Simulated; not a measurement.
# C2H4GeO: a spread of methods and bases, part 2 of 2

Gaussian basis; the settings change from run to run. Earlier steps stand in the parts before.

## (7) BHLYP/x2c-TZVPPall

Set apart from the defaults: atoms shaken by 0.15 Å.

The input, in.yaml:

```yaml
crystal:
  periodic: [false, false, false]
  atoms:
    - {symbol: O, position_ang: [2.687265, 0.908046, 0.073446]}
    - {symbol: C, position_ang: [1.677479, 0.656604, 0.153150]}
    - {symbol: C, position_ang: [0.425791, 0.198641, 0.035561]}
    - {symbol: Ge, position_ang: [-1.285558, -0.490574, -0.032840]}
    - {symbol: H, position_ang: [2.751968, 1.910270, 0.417676]}
    - {symbol: H, position_ang: [-2.294847, 0.142913, 0.383455]}
    - {symbol: H, position_ang: [-1.760855, -1.228010, -1.523622]}
    - {symbol: H, position_ang: [-1.277178, -1.964053, 0.615386]}
basis:
  gaussian: {orbitals: x2c-TZVPPall}
hamiltonian: {xc: {name: BHLYP}}
output: {forces: true}
```

Command:

```bash
$ dft run in.yaml --threads 2 --pin off --events-out ev --progress --plain --max-ram 4352MiB
```

The program printed, shortened:

```text
Functional definition: BHLYP
  name "BHLYP"
  cite "Becke, J. Chem. Phys. 98, 1372 (1993) doi:10.1063/1.464304"
  cite "Becke, Phys. Rev. A 38, 3098 (1988) doi:10.1103/PhysRevA.38.3098"
  cite "Lee, Yang & Parr, Phys. Rev. B 37, 785 (1988) doi:10.1103/PhysRevB.37.785"
[...]
1306 factors; their error is unknown
[...]
mean field -61290.28523976 eV, -2252.3764385139 hartree, gradient 6.7e-5 eV, S^2 0.000000; 0 other end points of the search recorded, 0 dependent functions left out
[...]
reference -61290.28541346 eV, -2252.3764448971 hartree; 28, 28 occupied and 169, 169 virtual orbitals, 1306 factors
Total energy: -61290.28541346 eV, -2252.3764448971 hartree
Relativity: scalar
Atom 0 at     2.687265     0.908046     0.073446 Å, force    27.615001    11.391335    -0.095497 eV/Å
Atom 1 at     1.677479     0.656604     0.153150 Å, force   -37.453109   -12.095103     0.071155 eV/Å
Atom 2 at     0.425791     0.198641     0.035561 Å, force     8.399394     3.519063     0.920720 eV/Å
Atom 3 at    -1.285558    -0.490574    -0.032840 Å, force     5.382143    -7.537837    -4.094164 eV/Å
Atom 4 at     2.751968     1.910270     0.417676 Å, force     1.347322    -2.500667    -1.106215 eV/Å
Atom 5 at    -2.294847     0.142913     0.383455 Å, force    -6.172562     4.542032     2.776501 eV/Å
Atom 6 at    -1.760855    -1.228010    -1.523622 Å, force     0.784524     1.514483     1.398970 eV/Å
Atom 7 at    -1.277178    -1.964053     0.615386 Å, force     0.097288     1.166695     0.128530 eV/Å
Dipole moment:     0.666887     0.812418     0.265465 e Å
```

Wall time 5 s (2 threads of Arm Neoverse V2, shared host); peak memory 0.46 GiB.

Largest force 39.358 eV/Å, dipole 5.21 D.

## (8) RPBE/cc-pVTZ-DK

This run has atoms shaken by 0.15 Å, D4 dispersion.

The input, in.yaml:

```yaml
crystal:
  periodic: [false, false, false]
  atoms:
    - {symbol: O, position_ang: [2.580520, 1.036396, 0.048499]}
    - {symbol: C, position_ang: [1.263936, 0.531872, 0.200809]}
    - {symbol: C, position_ang: [0.186903, 0.065804, -0.001267]}
    - {symbol: Ge, position_ang: [-1.244977, -0.941780, -0.106096]}
    - {symbol: H, position_ang: [2.833822, 1.964535, 0.370614]}
    - {symbol: H, position_ang: [-2.456231, 0.087112, 0.235739]}
    - {symbol: H, position_ang: [-1.675242, -1.511423, -1.460095]}
    - {symbol: H, position_ang: [-1.337410, -2.144552, 0.729366]}
basis:
  gaussian: {orbitals: cc-pVTZ-DK}
hamiltonian: {xc: {name: RPBE}, dispersion: d4}
output: {forces: true}
```

The command is unchanged.

The program printed, shortened:

```text
Functional definition: RPBE
  name "RPBE"
  cite "Hammer, Hansen & Nørskov, Phys. Rev. B 59, 7413 (1999) doi:10.1103/PhysRevB.59.7413"
  cite "Perdew, Burke & Ernzerhof, Phys. Rev. Lett. 77, 3865 (1996) doi:10.1103/PhysRevLett.77.3865"
[...]
1110 factors; their error is unknown
[...]
mean field -61296.69461168 eV, -2252.6119785873 hartree, gradient 1.7e-5 eV, S^2 0.000000; 0 other end points of the search recorded, 0 dependent functions left out
[...]
reference -61296.69465252 eV, -2252.6119800884 hartree; 28, 28 occupied and 161, 161 virtual orbitals, 1110 factors
Total energy: -61297.18107186 eV, -2252.6298556692 hartree
Relativity: scalar
Atom 0 at     2.580520     1.036396     0.048499 Å, force    -2.056356    -0.619941     0.569861 eV/Å
Atom 1 at     1.263936     0.531872     0.200809 Å, force     6.579565     3.705466    -0.239074 eV/Å
Atom 2 at     0.186903     0.065804    -0.001267 Å, force     0.246424     0.010252    -0.169339 eV/Å
Atom 3 at    -1.244977    -0.941780    -0.106096 Å, force    -4.398268    -0.064143    -0.620507 eV/Å
Atom 4 at     2.833822     1.964535     0.370614 Å, force    -1.469052    -1.490817    -0.138429 eV/Å
Atom 5 at    -2.456231     0.087112     0.235739 Å, force     0.592050    -0.776635    -0.047616 eV/Å
Atom 6 at    -1.675242    -1.511423    -1.460095 Å, force     0.330892     0.156809    -0.462163 eV/Å
Atom 7 at    -1.337410    -2.144552     0.729366 Å, force     0.174745    -0.920991     1.107266 eV/Å
Dipole moment:     0.324367     0.311485     0.130470 e Å
```

Run time: 3 s. Hardware: 2 threads of Arm Neoverse V2, shared host.

Largest force 7.555 eV/Å, dipole 2.25 D.

## (9) wB97M-V/aug-cc-pVTZ

Options: charge -1, multiplicity 2, restricted open-shell orbitals, finite nuclei, a point charge of -1.00 e beside it, relativity set to none.

The input, in.yaml:

```yaml
crystal:
  periodic: [false, false, false]
  atoms:
    - {symbol: O, position_ang: [2.647305, 0.986365, 0.035575]}
    - {symbol: C, position_ang: [1.433284, 0.525603, 0.013771]}
    - {symbol: C, position_ang: [0.329128, 0.041784, -0.043053]}
    - {symbol: Ge, position_ang: [-1.398759, -0.710242, -0.126472]}
    - {symbol: H, position_ang: [2.679121, 1.827666, 0.506730]}
    - {symbol: H, position_ang: [-2.403695, 0.288255, 0.465607]}
    - {symbol: H, position_ang: [-1.761422, -1.001178, -1.589588]}
    - {symbol: H, position_ang: [-1.432762, -2.015353, 0.681628]}
basis:
  gaussian: {orbitals: aug-cc-pVTZ, nuclear_model: gaussian, point_charges: [{charge: -1.00, position_ang: [7.234, 0.896, 0.294]}]}
total_charge: -1
magnetization: {spin_polarized: false, initial_magnetization: 1}
hamiltonian: {xc: {name: wB97M-V}, pseudopotentials: {relativity: none}}
output: {forces: true}
```

Launched as before.

The program printed, shortened:

```text
Functional definition: wB97M-V
  name "wB97M-V"
  cite "Mardirossian & Head-Gordon, J. Chem. Phys. 144, 214110 (2016) doi:10.1063/1.4952647"
  cite "Becke, J. Chem. Phys. 107, 8554 (1997) doi:10.1063/1.475007"
  cite "Vydrov & Van Voorhis, J. Chem. Phys. 133, 244103 (2010) doi:10.1063/1.3521275"
  # Of w^i u^j: cxij and so on, Table III.
[...]
  gx(w, u) = 1 - cx + cx01*u + cx10*w
  gss(w, u) = css00 + css04*u^4 + css10*w + css20*w^2 + css43*w^4*u^3
  gos(w, u) = cos00 + cos10*w + (cos20 + cos21*u)*w^2 + (cos60 + cos61*u)*w^6
[...]
      + integral(e_c_pw_mod_opposite_spin*gos(b97_w_opposite, b97_u_opposite)) + vv10(b, c)
1341 factors; their error is unknown
449 factors; integrals over basis functions are off by at most 2.4e-5 eV
[...]
a density is far from that of the atoms, so the factors are made again for it
1741 factors; integrals over basis functions are off by at most 1.1e-3 eV
[...]
reference -60697.47209460 eV, -2230.5909572524 hartree; 29, 28 occupied and 260, 261 virtual orbitals, 1741 factors
Total energy: -60697.47209460 eV, -2230.5909572524 hartree
Atom 0 at     2.647305     0.986365     0.035575 Å, force     0.288977     0.160222    -0.014391 eV/Å
Atom 1 at     1.433284     0.525603     0.013771 Å, force    -0.585217    -0.213870    -0.014122 eV/Å
Atom 2 at     0.329128     0.041784    -0.043053 Å, force     0.425042     0.182724     0.021768 eV/Å
Atom 3 at    -1.398759    -0.710242    -0.126472 Å, force    -0.315409    -0.065489     0.007641 eV/Å
Atom 4 at     2.679121     1.827666     0.506730 Å, force     0.127336    -0.082951    -0.014557 eV/Å
Atom 5 at    -2.403695     0.288255     0.465607 Å, force     0.001686    -0.045201    -0.016788 eV/Å
Atom 6 at    -1.761422    -1.001178    -1.589588 Å, force    -0.015633    -0.017334     0.036577 eV/Å
Atom 7 at    -1.432762    -2.015353     0.681628 Å, force    -0.036754     0.015931    -0.033521 eV/Å
Dipole moment:     2.576766     0.879468     0.195577 e Å
```

It took 2.5 min on 2 threads of Arm Neoverse V2, shared host; peak memory 1.7 GiB.

Largest force 0.623 eV/Å.

## (10) PBE-QIDH/def2-SVPD

Set apart from the defaults: density fitting with def2-universal-jkfit, the search for lower states set to full.

in.yaml, as its differences from that of step 9:

```diff
@@ -12,6 +12,4 @@
 basis:
-  gaussian: {orbitals: aug-cc-pVTZ, nuclear_model: gaussian, point_charges: [{charge: -1.00, position_ang: [7.234, 0.896, 0.294]}]}
-total_charge: -1
-magnetization: {spin_polarized: false, initial_magnetization: 1}
-hamiltonian: {xc: {name: wB97M-V}, pseudopotentials: {relativity: none}}
-output: {forces: true}
+  gaussian: {orbitals: def2-SVPD, fitting: {mean_field: def2-universal-jkfit}}
+hamiltonian: {xc: {name: PBE-QIDH}}
+scf: {lower_state_search: full}
```

The command is unchanged.

The program printed, shortened:

```text
Functional definition: PBE-QIDH
  name "PBE-QIDH"
  cite "Brémond, Sancho-García, Pérez-Jiménez & Adamo, J. Chem. Phys. 141, 031101 (2014) doi:10.1063/1.4890314"
  cite "Perdew, Burke & Ernzerhof, Phys. Rev. Lett. 77, 3865 (1996) doi:10.1103/PhysRevLett.77.3865"
[...]
565 factors; integrals over basis functions are off by at most 3.6e-1 eV
[...]
mean field -60662.25920036 eV, -2229.2969072572 hartree, gradient 1.5e-6 eV, S^2 0.000000; 0 other end points of the search recorded, 0 dependent functions left out
12 core orbitals not correlated: weight in the atoms' cores, before any rotation towards them, 1.000 or more for the frozen orbitals, at most 0.000 for the correlated occupied ones
reference -60662.25921569 eV, -2229.2969078206 hartree; 16, 16 occupied and 105, 105 virtual orbitals, 565 factors
second order -21.37793422 eV of doubles, -0.00000000 eV of singles
Total energy: -60669.38519377 eV, -2229.5587826846 hartree
```

Run time: 2.9 s. Hardware: 2 threads of Arm Neoverse V2, shared host.

## (11) All runs side by side

```tsv
level	charge	multiplicity	geometry	functions	energy (eV)	time
BHLYP/cc-pVDZ	0	3	relaxed	89	-60692.819	22 s
BLYP/def2-TZVPP	0	1	relaxed	197	-60704.352	2.4 s
r2SCAN/aug-pcseg-2	1	2	shaken	289	-60692.663	54 s
SVWN5/def2-TZVP	0	1	relaxed	165	-60583.654	0.8 s
PBE0/def2-TZVP	0	1	relaxed, point charge	165	-60691.687	5 s
BHLYP/x2c-TZVPPall	0	1	shaken	197	-61290.285	5 s
RPBE/cc-pVTZ-DK	0	1	shaken	189	-61297.181	3 s
wB97M-V/aug-cc-pVTZ	-1	2	relaxed, point charge	289	-60697.472	2.5 min
PBE-QIDH/def2-SVPD	0	1	relaxed	133	-60669.385	2.9 s
```

## (12) Outcome

The summary covers parts 1 to 2.

| quantity | value |
| --- | --- |
| runs | 9 |
| quickest | SVWN5/def2-TZVP, 0.8 s |
| slowest | wB97M-V/aug-cc-pVTZ, 2.5 min |
| spread of total energies, same state and geometry | 120.7 eV |

In words: Run time spans a factor of 188, from SVWN5/def2-TZVP to wB97M-V/aug-cc-pVTZ. The jobs differ in tasks and options as well as level. At the PBE0-D4/def2-TZVP geometry and in the same state, runs without warnings or point charges leave forces up to 1.05 eV/Å (SVWN5/def2-TZVP), against 39.4 eV/Å where the atoms were moved.
